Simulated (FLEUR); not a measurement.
## YbAl3: equation of state with PBEsol

Crystal: YbAl3.

```
Yb Al
1.0
     4.29210    0.00000    0.00000
     0.00000    4.29210    0.00000
     0.00000    0.00000    4.29210
Yb Al
1 3
Direct
  0.00000 0.00000 0.00000
  0.50000 0.00000 0.50000
  0.50000 0.50000 0.00000
  0.00000 0.50000 0.50000
```

The cell comes from a database or a generator and needn't be the stable form of this composition.

* Program: FLEUR MaX-R8.1 (later development tree)
* Task: equation of state
* Functional: PBEsol
* Potentials or basis: all-electron
* Basis: FLAPW
* Kmax: 4.43 1/bohr
* k mesh: 6 × 6 × 6
* Occupations: fermi-dirac, width 0.05 eV
* Spin: collinear spin, program default start
* Gmax: 13.7 1/bohr
* Muffin-tin radii: Yb 2.66, Al 2.21 bohr
* lmax: Yb 10, Al 9
* lnonsphr: Yb 10, Al 9
* Local orbitals a species: Yb 5, Al 4

```yaml
Equilibrium_volume: "18.28 Å³/atom (rough: see the caveat)"
Bulk_modulus: 76 GPa (rough)
```

Energy against volume, from the lowest point:
```tsv
volume (Å³/atom)	energy (meV/atom)
18.581	0.00
18.977	4.72
19.372	12.72
19.767	23.66
20.163	37.21
20.558	53.07
20.953	70.99
```

Caveat: the minimum lies near or beyond the end of the volumes run; without U or exact exchange the f levels are misplaced, which can close gaps and shift moments and volumes. The state reached can hang on the start; a lower one may exist.
